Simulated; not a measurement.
# Nb3Si: response to strain

Nb3Si is deformed so: zz strain of +2 %. What stress and forces result, by LAPW, PAW and all-electron datasets made for the crystal?

Program: an electronic-structure code. Level of theory: DFT LDA, scalar-relativistic. These are calculated values, not measurements.

## Step 1: The structure to begin with

Symmetry: Pm-3m, No. 221, cubic system. The conventional cell has a = 4.220 Å, b = 4.220 Å, c = 4.220 Å, α = 90.00°, β = 90.00°, γ = 90.00°. Nb (site symmetry 4/mmm) has 8 Nb at 2.98 Å and 4 Si at 2.98 Å in its first shell of neighbours. Around Si (site symmetry m-3m) lie 12 Nb at 2.98 Å.

Structure file:

```cif
data_structure
_symmetry_space_group_name_H-M 'P 1'
_symmetry_Int_Tables_number 1
_cell_length_a 4.2200
_cell_length_b 4.2200
_cell_length_c 4.2200
_cell_angle_alpha 90.000
_cell_angle_beta 90.000
_cell_angle_gamma 90.000
_cell_volume 75.15
loop_
_atom_site_label
_atom_site_type_symbol
_atom_site_fract_x
_atom_site_fract_y
_atom_site_fract_z
_atom_site_occupancy
Nb1 Nb 0.00000 0.50000 0.50000 1
Nb2 Nb 0.50000 0.00000 0.50000 1
Nb3 Nb 0.50000 0.50000 0.00000 1
Si1 Si 0.00000 0.00000 0.00000 1
```

Atoms are numbered in the order of the input: Nb1, Nb2, Nb3, Si4.

## Step 2: The deformed structure

Space group Pm-3m before, P4/mmm after.

## Step 3: LAPW, all electrons

The input, input.yaml:

```yaml
crystal:
  lattice:
    - [4.22, 0.0, 0.0]
    - [0.0, 4.22, 0.0]
    - [0.0, 0.0, 4.3044]
  atoms:
    - { symbol: Nb, position: [0.0, 0.5, 0.5] }
    - { symbol: Nb, position: [0.5, 0.0, 0.5] }
    - { symbol: Nb, position: [0.5, 0.5, 0.0] }
    - { symbol: Si, position: [0.0, 0.0, 0.0] }
kpoints:
  mp_grid: { grid: [8, 8, 8] }
  band_path:
    path:
      - [0.0, 0.0, 0.0]
      - [0.0, 0.5, 0.0]
      - [0.5, 0.5, 0.0]
      - [0.0, 0.0, 0.0]
      - [0.0, 0.0, 0.5]
      - [0.0, 0.5, 0.5]
      - [0.5, 0.5, 0.5]
      - [0.0, 0.0, 0.5]
      - [0.0, 0.5, 0.0]
    npoints: 5
scf:
  occupations: { method: fermi_dirac, width: 0.05 }
hamiltonian:
  xc: lda
  pseudopotentials: { kind: all_electron, lapw: { basis_error: 0.001 } }
output:
  forces: true
  stress: true
  eigenvalues: true
```

On the command line:

```sh
$ dft run input.yaml --threads 1 --pin off --max-ram 4096MiB --backend cpu --events-out ev --progress --plain --runs-dir out
```

Log (excerpt; [...] marks lines left out):

```text
LAPW: plane waves up to 7.263 Å⁻¹, error target 1.0e-3 eV per atom; small_component_spin mean_spin; Si in spheres of 1.492 Å, 12 of its electrons in bands, Dirac shells []; Nb in spheres of 1.492 Å, 23 of its electrons in bands, Dirac shells []
[...]
Pseudopotentials: kind: all_electron
Pseudopotential: Nb, LAPW, valence charge 23, Koelling and Harmon's equation, gaussian nucleus
Pseudopotential: Si, LAPW, valence charge 12, Koelling and Harmon's equation, gaussian nucleus
Functional definition: SPW92
[...]
Crystal: 4 atoms, lattice volume = 76.654 Å³
Basis set: ecut = 200.95504383178695 eV, 469 PW (Γ), exchange–correlation at level 2
Bands: 49, of which v1, the nominal top of the filled ones, is band 41 counted from 1 (40 counted from 0)
Symmetry: 16 space group operations
Space group: P4/mmm (ITA 123), of the structure as read, at distance tolerance 4.2e-5 Å
k-points: 75 of 512
[...]
SCF iter   1: F=—  HF=-319375.710056 eV  |F-HF|=—  |Δ(HF+E_count)|=         —  Δρ=4.25e-2  dr2=1.64e0  ethr=2.02e-3  ⟨swp⟩=2.0  Hψ=23784  notcnv=0
[...]
the basis was enlarged: its passes take 964.7 KiB over the memory plan, 1 of 1 planned eigensolver slots
[...]
SCF iter  11: F=-319373.629681 eV  HF=-319373.629681 eV  |F-HF|=2.35e-8  |Δ(HF+E_count)|=   6.61e-8  Δρ=3.84e-6  dr2=2.18e-8  ethr=2.61e-10  ⟨swp⟩=3.0  Hψ=11337  notcnv=0
[...]
NSCF: frozen V_eff on 41 k-points
SCF converged after 11 iterations
Free energy (F): -319373.629681 eV
[...]
E sigma→0 (E₀):  -319373.608122 eV
Entropy (-TS):   -0.043116 eV (-10.779 meV/atom)
Fermi energy:    15.936986 eV
[...]
--- Forces (eV/Å), atoms counted from 1 ---
  atom   1  Nb     0.00000000     0.00000000     0.00000000
  atom   2  Nb    -0.00000000     0.00000000     0.00000000
  atom   3  Nb     0.00000000     0.00000000     0.00000000
  atom   4  Si     0.00000000     0.00000000     0.00000000
[...]
--- Stress (GPa, compression-positive) ---
      -25.243394       0.000000       0.000000
        0.000000     -25.243394       0.000000
        0.000000       0.000000     -23.693773
  P = ⅓ Tr σ = -24.7269 GPa (-247.269 kbar)
--- Band table (eV; the first three rows and the last of 75) ---
[...]
```

It took 84 s on 1 thread of Arm Neoverse V2, shared host; peak memory 0.68 GiB.

In short: pressure -24.73 GPa; no gap.

## Step 4: Frozen-core PAW

The input, input.yaml:

```yaml
crystal:
  lattice:
    - [4.22, 0.0, 0.0]
    - [0.0, 4.22, 0.0]
    - [0.0, 0.0, 4.3044]
  atoms:
    - { symbol: Nb, position: [0.0, 0.5, 0.5] }
    - { symbol: Nb, position: [0.5, 0.0, 0.5] }
    - { symbol: Nb, position: [0.5, 0.5, 0.0] }
    - { symbol: Si, position: [0.0, 0.0, 0.0] }
kpoints:
  mp_grid: { grid: [8, 8, 8] }
scf:
  occupations: { method: fermi_dirac, width: 0.05 }
hamiltonian:
  xc: lda
  pseudopotentials: { kind: paw }
output:
  forces: true
  stress: true
  eigenvalues: true
  efg: { contact_densities: true }
  write_density: true
  write_potential: true
  elf: true
  volumetric_format: npy
```

On the command line:

```sh
$ dft run input.yaml --threads 1 --pin off --max-ram 4096MiB --backend cpu --events-out ev --progress --plain --runs-dir out
```

Log (excerpt; [...] marks lines left out):

```text
Nb: output.efg is read without spin–orbit coupling, which moves field gradients at and beside such atoms by some per cent and up to a factor of two; PAW files take it under magnetization.noncollinear and magnetization.spin_orbit
[...]
Pseudopotentials: kind: paw
Pseudopotential: Nb, paw, valence charge 13, recommended cutoff 420 eV (normal)
Pseudopotential: Si, paw, valence charge 4, recommended cutoff 420 eV (normal)
[... 1 set-up line as earlier in the session ...]
[...]
Crystal: 4 atoms, lattice volume = 76.654 Å³
Basis set: ecut = 420 eV, 1491 PW (Γ)
Bands: 26, of which v1, the nominal top of the filled ones, is band 22 counted from 1 (21 counted from 0)
[... 2 set-up lines as earlier in the session ...]
k-points: 75 of 512
[...]
--- Stress (GPa, compression-positive) ---
      -25.236626       0.000000       0.000000
        0.000000     -25.236626       0.000000
        0.000000       0.000000     -23.690021
  P = ⅓ Tr σ = -24.7211 GPa (-247.211 kbar)
--- PAW observables at the nuclei: V_zz in 10²¹ V/m², potentials from the cell's mean, atoms counted from 1 ---
  atom   1  Nb V_zz =    -7.386970   η = 0.1399   by run symmetry: allowed
            electrostatic potential = -6140.810477 V   contact ρ = 538576.736536 e/Å³
  atom   2  Nb V_zz =    -7.386970   η = 0.1399   by run symmetry: allowed
            electrostatic potential = -6140.810477 V   contact ρ = 538576.736536 e/Å³
  atom   3  Nb V_zz =    -9.471929   η = 0.0000   by run symmetry: allowed
            electrostatic potential = -6140.761835 V   contact ρ = 538575.942748 e/Å³
  atom   4  Si V_zz =    +0.118790   η = 0.0000   by run symmetry: allowed
            electrostatic potential = -1366.631643 V   contact ρ = 12691.005791 e/Å³
--- Band table (eV; the first three rows and the last of 75) ---
[... band rows left out ...]
[...]
```

Run time: 11 s. Hardware: 1 thread of Arm Neoverse V2, shared host; peak memory 0.43 GiB.

In short: pressure -24.72 GPa; no gap; Vzz Nb1 -7.39 (η = 0.14), Nb3 -9.47 (η = 0.00), Si4 0.12 (η = 0.00) (10²¹ V/m²).

Density in a lattice plane of the grid's cell (edges 4.22 and 4.30 Å, at 0.000 of the third edge), which holds Nb and Si.

Ten even steps from '0' (0.04 e/Å³) to '9' (5.11 e/Å³):
```
000000000000000000000000
000000000000000000000000
000000000000000000000000
000000000000000000000000
000000000000000000000000
000000000112221100000000
000000001235553210000000
000000012478987421000000
000000014799999741000000
000000024799899742000000
000000014799999741000000
000000012478987421000000
000000001235553210000000
000000000112221100000000
000000000000000000000000
000000000000000000000000
000000000000000000000000
000000000000000000000000
000000000000000000000000
000000000000000000000000
```
Columns run along the first of these edges and rows up along the second, over one cell in 24 and 20 even steps from the bottom left corner. Atoms in the plane (fractional): Nb at (0.50, 0.50), Si at (0.00, 0.00).

ELF in the same plane.

Values, 12 rows by 12 columns:
```
0.28 0.37 0.66 0.69 0.50 0.33 0.28 0.33 0.50 0.69 0.66 0.37
0.58 0.66 0.71 0.58 0.33 0.20 0.18 0.20 0.33 0.58 0.71 0.66
0.69 0.67 0.57 0.30 0.13 0.16 0.25 0.16 0.13 0.30 0.57 0.67
0.52 0.48 0.31 0.12 0.20 0.55 0.70 0.55 0.20 0.12 0.31 0.48
0.37 0.33 0.19 0.17 0.56 0.72 0.60 0.72 0.56 0.17 0.19 0.33
0.33 0.29 0.18 0.27 0.71 0.59 0.05 0.59 0.71 0.27 0.18 0.29
0.37 0.33 0.19 0.17 0.56 0.72 0.60 0.72 0.56 0.17 0.19 0.33
0.52 0.48 0.31 0.12 0.20 0.55 0.70 0.55 0.20 0.12 0.31 0.48
0.69 0.67 0.57 0.30 0.13 0.16 0.25 0.16 0.13 0.30 0.57 0.67
0.58 0.66 0.71 0.58 0.33 0.20 0.18 0.20 0.33 0.58 0.71 0.66
0.28 0.37 0.66 0.69 0.50 0.33 0.28 0.33 0.50 0.69 0.66 0.37
0.52 0.28 0.58 0.70 0.54 0.36 0.31 0.36 0.54 0.70 0.58 0.28
```
Columns run along the first of these edges and rows up along the second, over one cell in 12 and 12 even steps from the bottom left corner. Atoms in the plane (fractional): Nb at (0.50, 0.50), Si at (0.00, 0.00).

Both are smooth fields of the valence electrons: close to the nuclei they are not physical.

Outside the cores ELF peaks at 0.75 in the shell around Si, 1.0 Å from Si; 0.50 between the atoms, 2.1 Å from Nb.

## Step 5: All-electron PAW on datasets made for the crystal

input.yaml: that of step 4 with these lines changed.

```diff
@@ -16,3 +16,3 @@
   xc: lda
-  pseudopotentials: { kind: paw }
+  pseudopotentials: { kind: all_electron, datasets: crystal }
 output:
@@ -22,5 +22 @@
   efg: { contact_densities: true }
-  write_density: true
-  write_potential: true
-  elf: true
-  volumetric_format: npy
```

On the command line:

```sh
$ dft run input.yaml --threads 1 --pin off --max-ram 4096MiB --backend cpu --events-out ev --progress --plain --runs-dir out
```

Log (excerpt; [...] marks lines left out):

```text
[...]
band count auto-derived: 35 (N_el = 43.0; filled up to band 22; 26 by the electrons, moments and atoms)
Nb: output.efg is read without spin–orbit coupling, which moves field gradients at and beside such atoms by some per cent and up to a factor of two; PAW files take it under magnetization.noncollinear and magnetization.spin_orbit
[...]
[... 1 set-up line as earlier in the session ...]
Pseudopotential: Nb, paw, valence charge 13, recommended cutoff 240 eV (normal), Koelling and Harmon's equation, gaussian nucleus
Pseudopotential: Si, paw, valence charge 4, recommended cutoff 240 eV (normal), Koelling and Harmon's equation, gaussian nucleus
[... 1 set-up line as earlier in the session ...]
[...]
Crystal: 4 atoms, lattice volume = 76.654 Å³
Basis set: ecut = 240 eV, 643 PW (Γ)
Bands: 35, of which v1, the nominal top of the filled ones, is band 22 counted from 1 (21 counted from 0)
[... 1 set-up line as earlier in the session ...]
[...]
--- Stress (GPa, compression-positive) ---
      -25.241245       0.000000       0.000000
        0.000000     -25.241245       0.000000
        0.000000       0.000000     -23.692297
  P = ⅓ Tr σ = -24.7249 GPa (-247.249 kbar)
--- PAW observables at the nuclei: V_zz in 10²¹ V/m², potentials from the cell's mean, atoms counted from 1 ---
  atom   1  Nb V_zz =    -7.595922   η = 0.1387   by run symmetry: allowed
            electrostatic potential = -6136.772576 V   contact ρ = 538625.816109 e/Å³
  atom   2  Nb V_zz =    -7.595922   η = 0.1387   by run symmetry: allowed
            electrostatic potential = -6136.772576 V   contact ρ = 538625.816111 e/Å³
  atom   3  Nb V_zz =    -9.727758   η = 0.0000   by run symmetry: allowed
            electrostatic potential = -6136.723351 V   contact ρ = 538625.021225 e/Å³
  atom   4  Si V_zz =    +0.117449   η = 0.0000   by run symmetry: allowed
            electrostatic potential = -1363.624825 V   contact ρ = 12699.802001 e/Å³
--- Band table (eV; the first three rows and the last of 75) ---
[...]
```

Run time: 26 s. Hardware: 1 thread of Arm Neoverse V2, shared host; peak memory 0.67 GiB.

Read from it: pressure -24.72 GPa; no gap; Vzz Nb1 -7.60 (η = 0.14), Nb3 -9.73 (η = 0.00), Si4 0.12 (η = 0.00) (10²¹ V/m²).

## Step 6: Side by side

Stress (GPa, compression positive):

| method | xx | yy | zz | yz | xz | xy |
| --- | --- | --- | --- | --- | --- | --- |
| LAPW | -25.24 | -25.24 | -23.69 | 0.00 | 0.00 | 0.00 |
| PAW | -25.24 | -25.24 | -23.69 | 0.00 | 0.00 | 0.00 |
| crystal datasets | -25.24 | -25.24 | -23.69 | 0.00 | 0.00 | 0.00 |

| method | pressure (GPa) | Vzz Nb1 (10²¹ V/m²) | Vzz Nb3 (10²¹ V/m²) | Vzz Si4 (10²¹ V/m²) | SCF cycles, by the record's count |
| --- | --- | --- | --- | --- | --- |
| LAPW | -24.73 | – | – | – | 11 |
| PAW | -24.72 | -7.39 | -9.47 | 0.12 | 6 |
| crystal datasets | -24.72 | -7.60 | -9.73 | 0.12 | 10 |

## Step 7: Results

| quantity | value |
| --- | --- |
| pressure | LAPW -24.73, PAW -24.72, crystal datasets -24.72 GPa |
| largest shear or deviatoric stress (LAPW) | 1.03 GPa |

The largest part of the stress beyond the pressure is 1.03 GPa in size, in the zz component; the atoms are carried along and not relaxed. No run of the undeformed cell stands beside it, so pressure and stress hold what the given cell had before the change, as far as its symmetry allows. PAW: stress within 0.01 GPa of LAPW. Crystal datasets: stress within 0.01 GPa of LAPW.
